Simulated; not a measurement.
# RbLiMn3O4: a relaxation, part 2 of 2

Aim: relax the cell and atoms of RbLiMn3O4.

DFT r2SCAN, scalar-relativistic, plane waves, PAW. The steps go on from the part before.

### Step 3. Relaxing cell and atoms

Contents of input.yaml:

```yaml
crystal:
  lattice:
    - [5.966127, -1.798847, 0.0]
    - [5.966127, 1.798847, 0.0]
    - [-5.765322, 0.0, 6.133657]
  atoms:
    - { symbol: Rb, position: [0.991165, 0.991165, 0.996055] }
    - { symbol: Li, position: [0.181454, 0.181454, 0.809674] }
    - { symbol: Mn, position: [0.800189, 0.800189, 0.156788], spin: 4.44 }
    - { symbol: Mn, position: [0.632213, 0.632213, 0.467902], spin: 4.45 }
    - { symbol: Mn, position: [0.378807, 0.378807, 0.556862], spin: 4.39 }
    - { symbol: O, position: [0.771478, 0.771478, 0.375972], spin: 0.21 }
    - { symbol: O, position: [0.401567, 0.401567, 0.183197], spin: 0.2 }
    - { symbol: O, position: [0.608346, 0.608346, 0.822537], spin: 0.15 }
    - { symbol: O, position: [0.234783, 0.234783, 0.631015], spin: 0.17 }
basis:
  ecutwfc: 500
kpoints:
  mp_grid: { grid: [10, 10, 6] }
hamiltonian:
  xc: r2scan
scf:
  occupations: { method: gaussian, width: 0.02 }
output:
  forces: true
  stress: true
  eigenvalues: true
  populations: true
  write_density: true
  write_potential: true
  elf: true
  volumetric_format: npy
magnetization:
  spin_polarized: true
relax:
  adjacent_minimum: "off"
  f_tol: 0.02
  max_steps: 70
  cell: { stress_tol: 0.1 }
```

The run is started by

```
dft run input.yaml --threads 2 --pin off --max-ram 5120MiB --backend cpu --events-out ev --progress --plain --runs-dir out
```

Log:

```text
Warning: RAYON_NUM_THREADS=2 ignored (pool sized by the plan → 2); use --threads N
basis.fft_grid_basis auto: the FFT boxes are laid along the combinations [[1, -1, 0], [0, 1, 0], [1, 0, 1]] of the cell's own vectors, 3.598, 6.231 and 6.395 Å long. The dense box has 27×48×48 points. Along the cell's own vectors, as sized, it would have 48×48×64, 2.37 times as many. Of the 2 symmetry operations that the crystal satisfies within crystal.symmetry.tolerance (time reversal apart; of a slab, those that keep its plane) the dense box along the cell's own vectors carries 2, and the one as laid loses 1 of those. basis.fft_grid_basis: typed keeps the cell's own vectors: state it where this run's energies or levels are differenced outside the engine with another run's, or held beside a run that keeps those vectors. Those combinations have planes normal to reciprocal vector 3, as the cell's own vectors have. Each planar average written beside output.write_density, output.write_potential has a row for each plane of the box: 48. The volumetric files lie along those combinations, not along the cell's own vectors: a cube or XSF file states them, and fields.json those of NumPy files.
Engine: dft, x86_64-unknown-linux-gnu
Pseudopotentials: kind: paw
Pseudopotential: Rb, paw, valence charge 9, recommended cutoff 500 eV (meta_gga), Rb.paw
Pseudopotential: Li, paw, valence charge 3, recommended cutoff 500 eV (meta_gga), Li.paw
Pseudopotential: Mn, paw, valence charge 15, recommended cutoff 500 eV (meta_gga), Mn.paw
Pseudopotential: O, paw, valence charge 6, recommended cutoff 500 eV (meta_gga), O.paw
Functional definition: r2SCAN
  parameter k0 = 0.174
  parameter k1 = 0.065
  parameter a1 = 4.9479
  exchange = r2scan_x(k0 = k0, k1 = k1, a1 = a1)
  correlation = r2scan_c
Crystal: 9 atoms, lattice volume = 131.655 Å³
Basis set: ecut = 500 eV, 3371 PW (Γ), FFT grids on a1−a2, a2, a1+a3, exchange–correlation on 108×192×192 points (64 copies of the dense FFT grid, shifted against one another)
Bands: 58, of which v1, the nominal top of the filled ones, is band 41 counted from 1 (40 counted from 0)
Symmetry: 2 space group operations
Space group: Cm (ITA 8), of the structure as read, at distance tolerance 5.1e-5 Å
Magnetic group: BNS 8.32 (UNI 39), of the structure as read, at distance tolerance 5.1e-5 Å
k-points: 172 of 600 (time reversal used)
Non-local potential: Rb, projectors of the file, l = 0: 3, l = 1: 2, l = 2: 2
Non-local potential: Li, projectors of the file, l = 0: 3, l = 1: 2, l = 2: 1
Non-local potential: Mn, projectors of the file, l = 0: 3, l = 1: 2, l = 2: 3, l = 3: 1
Non-local potential: O, projectors of the file, l = 0: 2, l = 1: 2, l = 2: 1
PAW form: soft (Blöchl's): semilocal exchange-correlation on the pseudo side does not see the compensation charge
PAW frozen core: Rb, regenerated for the run's functional (the file was generated under x = pbe(κ = 0.804, μ = 0.2195149727645171), c = pbe(β = 0.06672455060314922))
PAW frozen core: Mn, regenerated for the run's functional (the file was generated under x = pbe(κ = 0.804, μ = 0.2195149727645171), c = pbe(β = 0.06672455060314922))
PAW frozen core: O, regenerated for the run's functional (the file was generated under x = pbe(κ = 0.804, μ = 0.2195149727645171), c = pbe(β = 0.06672455060314922))
PAW one-centre angular grid: Rb, 302 points (default); XC on 160 Gauss nodes
PAW one-centre angular grid: Li, 302 points (default); XC on 327 of its mesh's 2665 points in the sphere
PAW one-centre angular grid: Mn, 590 points (default); XC on 160 Gauss nodes
PAW one-centre angular grid: O, 302 points (default); XC on 160 Gauss nodes
Initial density: superposition of atomic densities (chi_scale 0.1, normalization cell, long waves kept (reshape's long-wave potential 0.05 eV rms))
Starting moments: Σ|m| = 14.01 μB on 7 of 9 sites
Initial wavefunctions: pseudopotential atomic-orbital guess
Functional: x = r2scan, c = r2scan; τ floored in thin density (d = 2e-4 eV/Å³)
SCF iter   1: F=—  HF=-17474.471114 eV  |F-HF|=—  |Δ(HF+E_count)|=         —  Δρ=1.02e-1 (↑1.02e-1 ↓5.88e-2)  dr2=2.52e1  dr2_τ=7.57e-2  dr2_m=1.51e0  M=15.000 μB ∫|m|=15.000 μB  β_m=1.00  ethr=3.10e-3  ⟨swp⟩=6.4  Hψ=75697  notcnv=0  defer=17
Mixer restart at iter 1: flushing history
preconditioner: auto → Resta (q_TF=auto, 2.516 Å⁻¹)  ε∞=5.5  [insulator: Δε(μ)=0.021 eV  Ē_g=11.095 eV  σ=0.020 eV  W_gap=0.53  n_scr=44 (ndim 8)  ℏωp=23.6 eV  f_vac=0.000  D(μ)=0.11/eV (n_scr^D=0)  ε∞_Penn≈5.5]
spin=Collinear: Resta preconditioning applied to the charge; magnetization (m = ρ↑ − ρ↓) channel mixes plain (no charge-response kernel on spin).
SCF iter   2: F=—  HF=-17469.554658 eV  |F-HF|=—  |Δ(HF+E_count)|=    4.92e0  Δρ=3.42e-2 (↑2.71e-2 ↓3.42e-2)  dr2=4.92e0  dr2_τ=9.37e-2  dr2_m=2.83e-2  M=15.000 μB ∫|m|=15.003 μB  β_m=1.00  ethr=3.10e-3  ⟨swp⟩=3.0  Hψ=44037  notcnv=0  defer=2151  κ⁻¹=1.0e0(r=1)
SCF iter   3: F=—  HF=-17471.270519 eV  |F-HF|=—  |Δ(HF+E_count)|=    1.72e0  Δρ=1.19e-2 (↑1.01e-2 ↓1.19e-2)  dr2=7.84e-1  dr2_τ=5.82e-3  dr2_m=9.03e-3  M=15.000 μB ∫|m|=15.012 μB  β_m=1.00  ethr=3.10e-3  ⟨swp⟩=2.9  Hψ=36347  notcnv=0  defer=2122  κ⁻¹=5.2e-2(r=2)
SCF iter   4: F=—  HF=-17473.090644 eV  |F-HF|=—  |Δ(HF+E_count)|=    1.82e0  Δρ=9.44e-3 (↑8.41e-3 ↓9.44e-3)  dr2=5.58e-1  dr2_τ=2.92e-3  dr2_m=3.03e-3  M=15.000 μB ∫|m|=15.012 μB  β_m=1.00  ethr=9.68e-4  ⟨swp⟩=2.0  Hψ=25395  notcnv=0  defer=2125  κ⁻¹=2.1e-3(r=3)
SCF iter   5: F=—  HF=-17475.006021 eV  |F-HF|=—  |Δ(HF+E_count)|=    1.92e0  Δρ=5.27e-3 (↑4.64e-3 ↓5.27e-3)  dr2=1.35e-1  dr2_τ=1.57e-3  dr2_m=1.79e-3  M=15.000 μB ∫|m|=15.008 μB  β_m=1.00  ethr=6.88e-4  ⟨swp⟩=2.8  Hψ=34510  notcnv=0  defer=2125  κ⁻¹=4.4e-4(r=4)
SCF iter   6: F=—  HF=-17475.016265 eV  |F-HF|=—  |Δ(HF+E_count)|=         —  Δρ=3.32e-3 (↑3.27e-3 ↓3.32e-3)  dr2=6.06e-2  dr2_τ=5.36e-4  dr2_m=4.04e-4  M=15.000 μB ∫|m|=15.009 μB  β_m=1.00  ethr=1.67e-4  ⟨swp⟩=2.6  Hψ=27459  notcnv=0  defer=2020
Mixer restart at iter 6: flushing history
SCF iter   7: F=—  HF=-17475.014091 eV  |F-HF|=—  |Δ(HF+E_count)|=   2.17e-3  Δρ=2.61e-3 (↑2.61e-3 ↓2.54e-3)  dr2=3.88e-2  dr2_τ=3.37e-4  dr2_m=3.59e-5  M=15.000 μB ∫|m|=15.009 μB  β_m=1.00  ethr=7.48e-5  ⟨swp⟩=1.8  Hψ=23188  notcnv=0  defer=2020  κ⁻¹=1.0e0(r=1)
SCF iter   8: F=—  HF=-17475.012851 eV  |F-HF|=—  |Δ(HF+E_count)|=   1.24e-3  Δρ=6.23e-4 (↑5.06e-4 ↓6.23e-4)  dr2=1.32e-3  dr2_τ=2.71e-5  dr2_m=7.33e-5  M=15.000 μB ∫|m|=15.008 μB  β_m=1.00  ethr=4.79e-5  ⟨swp⟩=2.6  Hψ=32614  notcnv=0  defer=2020  κ⁻¹=7.0e-3(r=2)
SCF iter   9: F=—  HF=-17475.013997 eV  |F-HF|=—  |Δ(HF+E_count)|=   1.15e-3  Δρ=4.61e-4 (↑4.04e-4 ↓4.61e-4)  dr2=8.70e-4  dr2_τ=1.05e-5  dr2_m=1.05e-5  M=15.000 μB ∫|m|=15.008 μB  β_m=1.00  ethr=1.63e-6  ⟨swp⟩=1.1  Hψ=20011  notcnv=0  defer=2020  κ⁻¹=2.2e-3(r=3)
SCF iter  10: F=—  HF=-17475.014849 eV  |F-HF|=—  |Δ(HF+E_count)|=   8.52e-4  Δρ=2.18e-4 (↑1.93e-4 ↓2.18e-4)  dr2=2.26e-4  dr2_τ=2.63e-6  dr2_m=8.51e-6  M=15.000 μB ∫|m|=15.008 μB  β_m=1.00  ethr=1.07e-6  ⟨swp⟩=2.2  Hψ=26759  notcnv=0  defer=2020  κ⁻¹=1.1e-3(r=4)
SCF iter  11: F=—  HF=-17475.014879 eV  |F-HF|=—  |Δ(HF+E_count)|=   3.03e-5  Δρ=1.05e-4 (↑7.72e-5 ↓1.05e-4)  dr2=2.61e-5  dr2_τ=7.87e-7  dr2_m=1.46e-6  M=15.000 μB ∫|m|=15.008 μB  β_m=1.00  ethr=2.78e-7  ⟨swp⟩=2.0  Hψ=27538  notcnv=0  defer=2020  κ⁻¹=2.0e-4(r=5)
SCF iter  12: F=—  HF=-17475.014899 eV  |F-HF|=—  |Δ(HF+E_count)|=   1.95e-5  Δρ=6.94e-5 (↑6.01e-5 ↓6.94e-5)  dr2=1.27e-5  dr2_τ=3.71e-7  dr2_m=1.15e-7  M=15.000 μB ∫|m|=15.008 μB  β_m=1.00  ethr=3.22e-8  ⟨swp⟩=2.4  Hψ=25971  notcnv=0  defer=2020  κ⁻¹=7.5e-5(r=6)
SCF iter  13: F=—  HF=-17475.014925 eV  |F-HF|=—  |Δ(HF+E_count)|=   2.63e-5  Δρ=2.32e-5 (↑2.32e-5 ↓1.53e-5)  dr2=1.30e-6  dr2_τ=3.22e-8  dr2_m=1.13e-7  M=15.000 μB ∫|m|=15.008 μB  β_m=1.00  ethr=1.57e-8  ⟨swp⟩=2.5  Hψ=33790  notcnv=0  defer=2020  κ⁻¹=4.0e-6(r=7)
SCF iter  14: F=—  HF=-17475.014927 eV  |F-HF|=—  |Δ(HF+E_count)|=   1.82e-6  Δρ=8.31e-6 (↑8.05e-6 ↓8.31e-6)  dr2=3.55e-7  dr2_τ=5.42e-9  dr2_m=2.30e-9  M=15.000 μB ∫|m|=15.008 μB  β_m=1.00  ethr=1.60e-9  ⟨swp⟩=2.0  Hψ=29068  notcnv=0  defer=2020  κ⁻¹=1.0e-6(r=8)
SCF iter  15: F=-17475.014927 eV  HF=-17475.014927 eV  |F-HF|=3.92e-8  |Δ(HF+E_count)|=   1.98e-8  Δρ=4.69e-6 (↑4.69e-6 ↓3.98e-6)  dr2=7.43e-8  dr2_τ=1.82e-9  dr2_m=3.85e-9  M=15.000 μB ∫|m|=15.008 μB  ethr=1.23e-10  ⟨swp⟩=13.4  Hψ=154747  notcnv=0
SCF 1 converged in 15 iterations: F = -17475.014927 eV  dr2 = 7.43e-8
relax step   1: F+E_penalty+E_count = -17475.01492691 eV  Δ(F+E_penalty+E_count) = +0.000e0 eV  max|allowed force component| = 2.814e-1 eV/Å  Δτ_max = 0.0000 Å  P = -5.351 GPa  Ω = 131.655 Å³  (15 SCF iters, dr2 threshold 1.00e-7 eV, accepted)
Crystal: 9 atoms, lattice volume = 125.562 Å³
Basis set: ecut = 500 eV, 3193 PW (Γ), FFT grids on a1−a2, a2, a1+a3, exchange–correlation on 108×192×192 points (64 copies of the dense FFT grid, shifted against one another)
Initial density: handed on by an earlier stage of this run
Starting moments: Σ|m| = 14.01 μB on 7 of 9 sites; this step starts from the density that it was given
Initial wavefunctions: those handed on with the density
iter 1 solved again at ethr=2.36e-5 eV; its pass at ethr=3.10e-3 eV (dr2=1.91e-2 eV) is discarded
SCF iter   1: F=—  HF=-17475.031234 eV  |F-HF|=—  |Δ(HF+E_count)|=         —  Δρ=2.67e-3 (↑2.48e-3 ↓2.67e-3)  dr2=2.17e-2  dr2_τ=6.18e-2  dr2_m=2.41e-3  M=15.000 μB ∫|m|=15.006 μB  β_m=1.00  ethr=2.36e-5  ⟨swp⟩=3.4  Hψ=103623  notcnv=0
preconditioner: auto → Resta (q_TF=auto, 2.536 Å⁻¹)  ε∞=5.0  [insulator: Δε(μ)=0.354 eV  Ē_g=12.139 eV  σ=0.020 eV  W_gap=1.00  n_scr=44 (ndim 8)  ℏωp=24.1 eV  f_vac=0.008  D(μ)=0.00/eV (n_scr^D=0)  ε∞_Penn≈5.0]
spin=Collinear: Resta preconditioning applied to the charge; magnetization (m = ρ↑ − ρ↓) channel mixes plain (no charge-response kernel on spin).
SCF iter   2: F=—  HF=-17475.129922 eV  |F-HF|=—  |Δ(HF+E_count)|=   9.87e-2  Δρ=1.64e-3 (↑1.64e-3 ↓1.38e-3)  dr2=8.76e-3  dr2_τ=1.46e-4  dr2_m=1.62e-4  M=15.000 μB ∫|m|=15.007 μB  β_m=1.00  ethr=2.36e-5  ⟨swp⟩=3.1  Hψ=45974  notcnv=0  κ⁻¹=1.0e0(r=1)
SCF iter   3: F=—  HF=-17475.138505 eV  |F-HF|=—  |Δ(HF+E_count)|=   8.58e-3  Δρ=9.96e-4 (↑9.96e-4 ↓9.77e-4)  dr2=4.22e-3  dr2_τ=3.40e-5  dr2_m=3.64e-5  M=15.000 μB ∫|m|=15.007 μB  β_m=1.00  ethr=1.08e-5  ⟨swp⟩=2.0  Hψ=25931  notcnv=0  κ⁻¹=1.7e-2(r=2)
SCF iter   4: F=—  HF=-17475.147465 eV  |F-HF|=—  |Δ(HF+E_count)|=   8.96e-3  Δρ=4.15e-4 (↑4.14e-4 ↓4.15e-4)  dr2=8.94e-4  dr2_τ=8.86e-6  dr2_m=3.50e-6  M=15.000 μB ∫|m|=15.007 μB  β_m=1.00  ethr=5.21e-6  ⟨swp⟩=2.1  Hψ=37578  notcnv=0  κ⁻¹=2.5e-3(r=3)
SCF iter   5: F=—  HF=-17475.148632 eV  |F-HF|=—  |Δ(HF+E_count)|=   1.17e-3  Δρ=2.97e-4 (↑2.93e-4 ↓2.97e-4)  dr2=4.85e-4  dr2_τ=4.86e-6  dr2_m=1.73e-7  M=15.000 μB ∫|m|=15.007 μB  β_m=1.00  ethr=1.10e-6  ⟨swp⟩=1.5  Hψ=25802  notcnv=0  κ⁻¹=6.6e-4(r=4)
SCF iter   6: F=—  HF=-17475.148893 eV  |F-HF|=—  |Δ(HF+E_count)|=   2.61e-4  Δρ=1.52e-4 (↑8.91e-5 ↓1.52e-4)  dr2=7.26e-5  dr2_τ=9.12e-7  dr2_m=4.13e-6  M=15.000 μB ∫|m|=15.007 μB  β_m=1.00  ethr=5.98e-7  ⟨swp⟩=2.0  Hψ=29154  notcnv=0  κ⁻¹=7.8e-5(r=5)
SCF iter   7: F=—  HF=-17475.148920 eV  |F-HF|=—  |Δ(HF+E_count)|=   2.66e-5  Δρ=6.73e-5 (↑6.73e-5 ↓6.21e-5)  dr2=1.37e-5  dr2_τ=3.90e-7  dr2_m=1.84e-7  M=15.000 μB ∫|m|=15.007 μB  β_m=1.00  ethr=8.97e-8  ⟨swp⟩=2.4  Hψ=31624  notcnv=0  κ⁻¹=2.0e-5(r=6)
SCF iter   8: F=—  HF=-17475.148937 eV  |F-HF|=—  |Δ(HF+E_count)|=   1.72e-5  Δρ=4.01e-5 (↑3.90e-5 ↓4.01e-5)  dr2=4.55e-6  dr2_τ=1.22e-7  dr2_m=9.15e-8  M=15.000 μB ∫|m|=15.007 μB  β_m=1.00  ethr=1.69e-8  ⟨swp⟩=2.1  Hψ=27369  notcnv=0  κ⁻¹=1.2e-5(r=7)
SCF iter   9: F=—  HF=-17475.148945 eV  |F-HF|=—  |Δ(HF+E_count)|=   7.97e-6  Δρ=1.32e-5 (↑1.32e-5 ↓1.28e-5)  dr2=5.28e-7  dr2_τ=1.25e-8  dr2_m=1.91e-8  M=15.000 μB ∫|m|=15.007 μB  β_m=1.00  ethr=5.62e-9  ⟨swp⟩=2.0  Hψ=33884  notcnv=0  κ⁻¹=1.9e-6(r=8)
SCF iter  10: F=-17475.148946 eV  HF=-17475.148946 eV  |F-HF|=5.59e-8  |Δ(HF+E_count)|=   1.03e-6  Δρ=8.70e-6 (↑8.70e-6 ↓8.44e-6)  dr2=3.18e-7  dr2_τ=4.46e-9  dr2_m=2.14e-9  M=15.000 μB ∫|m|=15.007 μB  ethr=6.52e-10  ⟨swp⟩=7.0  Hψ=127138  notcnv=0
SCF 2 converged in 10 iterations: F = -17475.148946 eV  dr2 = 3.18e-7
relax step   2: F+E_penalty+E_count = -17475.14894607 eV  Δ(F+E_penalty+E_count) = -1.340e-1 eV  max|allowed force component| = 1.775e-1 eV/Å  Δτ_max = 0.0363 Å  P = -1.569 GPa  Ω = 125.562 Å³  energy of the carried Pulay correction = +3.748e-3 eV  (10 SCF iters, dr2 threshold 9.00e-7 eV, accepted)
Crystal: 9 atoms, lattice volume = 123.308 Å³
Basis set: ecut = 500 eV, 3153 PW (Γ), FFT grids on a1−a2, a2, a1+a3, exchange–correlation on 108×192×192 points (64 copies of the dense FFT grid, shifted against one another)
iter 1 solved again at ethr=8.45e-6 eV; its pass at ethr=3.10e-3 eV (dr2=6.84e-3 eV) is discarded
SCF iter   1: F=—  HF=-17475.134000 eV  |F-HF|=—  |Δ(HF+E_count)|=         —  Δρ=1.35e-3 (↑1.35e-3 ↓1.27e-3)  dr2=7.32e-3  dr2_τ=1.30e-2  dr2_m=5.57e-4  M=15.000 μB ∫|m|=15.006 μB  β_m=1.00  ethr=8.45e-6  ⟨swp⟩=3.0  Hψ=96788  notcnv=0
preconditioner: auto → Resta (q_TF=auto, 2.544 Å⁻¹)  ε∞=5.0  [insulator: Δε(μ)=0.396 eV  Ē_g=12.218 eV  σ=0.020 eV  W_gap=1.00  n_scr=44 (ndim 8)  ℏωp=24.3 eV  f_vac=0.009  D(μ)=0.00/eV (n_scr^D=0)  ε∞_Penn≈5.0]
spin=Collinear: Resta preconditioning applied to the charge; magnetization (m = ρ↑ − ρ↓) channel mixes plain (no charge-response kernel on spin).
SCF iter   2: F=—  HF=-17475.158756 eV  |F-HF|=—  |Δ(HF+E_count)|=   2.48e-2  Δρ=8.59e-4 (↑8.59e-4 ↓7.55e-4)  dr2=3.68e-3  dr2_τ=3.15e-5  dr2_m=3.18e-5  M=15.000 μB ∫|m|=15.006 μB  β_m=1.00  ethr=8.45e-6  ⟨swp⟩=3.0  Hψ=41648  notcnv=0  κ⁻¹=1.0e0(r=1)
SCF iter   3: F=—  HF=-17475.160395 eV  |F-HF|=—  |Δ(HF+E_count)|=   1.64e-3  Δρ=4.88e-4 (↑4.88e-4 ↓4.78e-4)  dr2=1.60e-3  dr2_τ=6.75e-6  dr2_m=5.89e-6  M=15.000 μB ∫|m|=15.006 μB  β_m=1.00  ethr=4.54e-6  ⟨swp⟩=1.5  Hψ=20988  notcnv=0  κ⁻¹=3.6e-2(r=2)
SCF iter   4: F=—  HF=-17475.161917 eV  |F-HF|=—  |Δ(HF+E_count)|=   1.52e-3  Δρ=2.15e-4 (↑2.10e-4 ↓2.15e-4)  dr2=2.24e-4  dr2_τ=2.32e-6  dr2_m=1.48e-6  M=15.000 μB ∫|m|=15.006 μB  β_m=1.00  ethr=1.97e-6  ⟨swp⟩=2.0  Hψ=33551  notcnv=0  κ⁻¹=3.1e-3(r=3)
SCF iter   5: F=—  HF=-17475.162044 eV  |F-HF|=—  |Δ(HF+E_count)|=   1.27e-4  Δρ=1.58e-4 (↑1.50e-4 ↓1.58e-4)  dr2=1.21e-4  dr2_τ=1.22e-6  dr2_m=1.22e-7  M=15.000 μB ∫|m|=15.006 μB  β_m=1.00  ethr=2.77e-7  ⟨swp⟩=1.0  Hψ=19952  notcnv=0  κ⁻¹=8.7e-4(r=4)
SCF iter   6: F=—  HF=-17475.162089 eV  |F-HF|=—  |Δ(HF+E_count)|=   4.54e-5  Δρ=6.09e-5 (↑5.00e-5 ↓6.09e-5)  dr2=1.26e-5  dr2_τ=2.20e-7  dr2_m=9.03e-7  M=15.000 μB ∫|m|=15.006 μB  β_m=1.00  ethr=1.50e-7  ⟨swp⟩=2.0  Hψ=32542  notcnv=0  κ⁻¹=7.5e-5(r=5)
SCF iter   7: F=—  HF=-17475.162093 eV  |F-HF|=—  |Δ(HF+E_count)|=   3.04e-6  Δρ=3.65e-5 (↑3.65e-5 ↓3.59e-5)  dr2=3.92e-6  dr2_τ=1.02e-7  dr2_m=1.81e-8  M=15.000 μB ∫|m|=15.006 μB  β_m=1.00  ethr=1.56e-8  ⟨swp⟩=2.3  Hψ=31078  notcnv=0  κ⁻¹=2.8e-5(r=6)
SCF iter   8: F=—  HF=-17475.162095 eV  |F-HF|=—  |Δ(HF+E_count)|=   2.55e-6  Δρ=1.97e-5 (↑1.83e-5 ↓1.97e-5)  dr2=1.06e-6  dr2_τ=2.97e-8  dr2_m=4.14e-8  M=15.000 μB ∫|m|=15.006 μB  β_m=1.00  ethr=4.84e-9  ⟨swp⟩=2.4  Hψ=32851  notcnv=0  κ⁻¹=1.8e-5(r=7)
SCF iter   9: F=-17475.162096 eV  HF=-17475.162096 eV  |F-HF|=1.19e-7  |Δ(HF+E_count)|=   1.14e-6  Δρ=1.03e-5 (↑7.97e-6 ↓1.03e-5)  dr2=3.25e-7  dr2_τ=5.57e-9  dr2_m=4.89e-9  M=15.000 μB ∫|m|=15.006 μB  ethr=1.11e-9  ⟨swp⟩=7.5  Hψ=131855  notcnv=0
SCF 3 converged in 9 iterations: F = -17475.162096 eV  dr2 = 3.25e-7
relax step   3: F+E_penalty+E_count = -17475.16209610 eV  Δ(F+E_penalty+E_count) = -1.315e-2 eV  max|allowed force component| = 7.543e-2 eV/Å  Δτ_max = 0.0259 Å  P = +0.210 GPa  Ω = 123.308 Å³  energy of the carried Pulay correction = +5.179e-3 eV  (9 SCF iters, dr2 threshold 9.00e-7 eV, accepted)
Crystal: 9 atoms, lattice volume = 123.386 Å³
iter 1 solved again at ethr=5.10e-6 eV; its pass at ethr=3.10e-3 eV (dr2=4.13e-3 eV) is discarded
SCF iter   1: F=—  HF=-17475.154995 eV  |F-HF|=—  |Δ(HF+E_count)|=         —  Δρ=7.84e-4 (↑7.84e-4 ↓7.66e-4)  dr2=4.43e-3  dr2_τ=6.26e-3  dr2_m=8.65e-5  M=15.000 μB ∫|m|=15.006 μB  β_m=1.00  ethr=5.10e-6  ⟨swp⟩=2.8  Hψ=85328  notcnv=0
preconditioner: auto → Resta (q_TF=auto, 2.543 Å⁻¹)  ε∞=5.0  [insulator: Δε(μ)=0.423 eV  Ē_g=12.198 eV  σ=0.020 eV  W_gap=1.00  n_scr=44 (ndim 8)  ℏωp=24.3 eV  f_vac=0.010  D(μ)=0.00/eV (n_scr^D=0)  ε∞_Penn≈5.0]
spin=Collinear: Resta preconditioning applied to the charge; magnetization (m = ρ↑ − ρ↓) channel mixes plain (no charge-response kernel on spin).
SCF iter   2: F=—  HF=-17475.163917 eV  |F-HF|=—  |Δ(HF+E_count)|=   8.92e-3  Δρ=5.20e-4 (↑5.20e-4 ↓5.16e-4)  dr2=2.33e-3  dr2_τ=9.88e-6  dr2_m=5.25e-6  M=15.000 μB ∫|m|=15.006 μB  β_m=1.00  ethr=5.10e-6  ⟨swp⟩=2.3  Hψ=37455  notcnv=0  κ⁻¹=1.0e0(r=1)
SCF iter   3: F=—  HF=-17475.163370 eV  |F-HF|=—  |Δ(HF+E_count)|=   5.47e-4  Δρ=2.33e-4 (↑2.33e-4 ↓2.30e-4)  dr2=6.07e-4  dr2_τ=2.57e-6  dr2_m=1.84e-6  M=15.000 μB ∫|m|=15.006 μB  β_m=1.00  ethr=2.88e-6  ⟨swp⟩=2.0  Hψ=20946  notcnv=0  κ⁻¹=8.8e-2(r=2)
SCF iter   4: F=—  HF=-17475.163258 eV  |F-HF|=—  |Δ(HF+E_count)|=   1.12e-4  Δρ=1.32e-4 (↑1.28e-4 ↓1.32e-4)  dr2=6.08e-5  dr2_τ=8.49e-7  dr2_m=4.83e-7  M=15.000 μB ∫|m|=15.006 μB  β_m=1.00  ethr=7.49e-7  ⟨swp⟩=2.0  Hψ=31058  notcnv=0  κ⁻¹=2.5e-3(r=3)
SCF iter   5: F=—  HF=-17475.163262 eV  |F-HF|=—  |Δ(HF+E_count)|=   4.48e-6  Δρ=7.59e-5 (↑7.00e-5 ↓7.59e-5)  dr2=2.18e-5  dr2_τ=2.47e-7  dr2_m=5.17e-8  M=15.000 μB ∫|m|=15.006 μB  β_m=1.00  ethr=7.51e-8  ⟨swp⟩=1.0  Hψ=20020  notcnv=0  κ⁻¹=8.3e-4(r=4)
SCF iter   6: F=—  HF=-17475.163264 eV  |F-HF|=—  |Δ(HF+E_count)|=   1.77e-6  Δρ=2.71e-5 (↑2.36e-5 ↓2.71e-5)  dr2=1.82e-6  dr2_τ=4.13e-8  dr2_m=8.03e-8  M=15.000 μB ∫|m|=15.006 μB  β_m=1.00  ethr=2.69e-8  ⟨swp⟩=2.0  Hψ=28136  notcnv=0  κ⁻¹=4.7e-5(r=5)
SCF iter   7: F=—  HF=-17475.163265 eV  |F-HF|=—  |Δ(HF+E_count)|=   8.78e-7  Δρ=1.60e-5 (↑1.60e-5 ↓1.59e-5)  dr2=6.58e-7  dr2_τ=1.95e-8  dr2_m=3.38e-9  M=15.000 μB ∫|m|=15.006 μB  β_m=1.00  ethr=2.25e-9  ⟨swp⟩=2.9  Hψ=36416  notcnv=0  κ⁻¹=2.0e-5(r=6)
```

Run time: 15 min. Hardware: 2 threads of Intel Xeon Platinum 8488C (Sapphire Rapids), shared host.

The run hit its time limit, so its numbers aren't used.

### Step 4. Outcome

The summary covers parts 1 to 2.

| quantity | value |
| --- | --- |
| probe | converged |
| relax | timeout |
| probe: pressure, largest force, gap | -5.4 GPa, 0.32 eV/Å, 0.42 eV |

What this shows: No relaxed structure came out; what is known is the coarse probe at the start.

These are semilocal Kohn-Sham gaps, which aren't the measured quantity. Such gaps usually fall short of the measured ones.
